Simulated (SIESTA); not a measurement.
The system is ZrB.

```
Zr B
1.0
     0.00000    2.32500    2.32500
     2.32500    0.00000    2.32500
     2.32500    2.32500    0.00000
Zr B
1 1
Direct
  0.00000 0.00000 0.00000
  0.50000 0.50000 0.50000
```

```yaml
Program: SIESTA 5.4.2
Task: single point
Functional: PBE
Potentials_or_basis: PseudoDojo 0.4 standard (PBE files)
Basis: DZP (energy shift 0.003 Ry; two zetas on semicore shells)
Grid_cutoff: 800 Ry
Energy_shift: 0.003 Ry
k_mesh: 10 × 10 × 10
Occupations: fermi-dirac, width 0.05 eV
Spin: no spin polarisation
```

On this cell: pressure 35.7 GPa; largest force zero by symmetry; band gap on the k mesh none (metal or under the smearing width).

The same run follows on a disturbed copy (atoms moved at random, drawn with an rms of 0.05 Å):

```xyz
2
Lattice="0.0000 2.3250 2.3250 2.3250 0.0000 2.3250 2.3250 2.3250 0.0000" Properties=species:S:1:pos:R:3 pbc="T T T"
Zr    0.0327    0.0060    0.0193
B     2.3402    2.3660    2.3105
```

Question: What does the disturbed cell give?

Answer: The energy (extrapolated to zero smearing) moves by +6.9 meV/atom; pressure 35.9 GPa; largest force 0.539 eV/Å; band gap on the k mesh none (metal or under the smearing width).

Forces in eV/Å, atoms in the order of the input:
```
Zr  -0.181  0.364 -0.353
B    0.182 -0.364  0.352
```

Stress tensor (GPa, compression positive):
```
35.68  0.07 -0.07
 0.07 36.03  0.14
-0.07  0.14 35.99
```

Caveats: the basis of atomic orbitals isn't converged, which shifts pressures, moduli and gaps; the pressure on the cell as given is tens of GPa (some runs).

Of two timed runs behind this (PBE single point; inputs of 2 atoms), the shorter needed 87 s of wall time and the longer 1.7 min, on one thread of Arm Neoverse V1. Launch command of the longer: `siesta ZrB.fdf > ZrB.out 2>&1`. The hosts were shared with other jobs, which can slow a run.
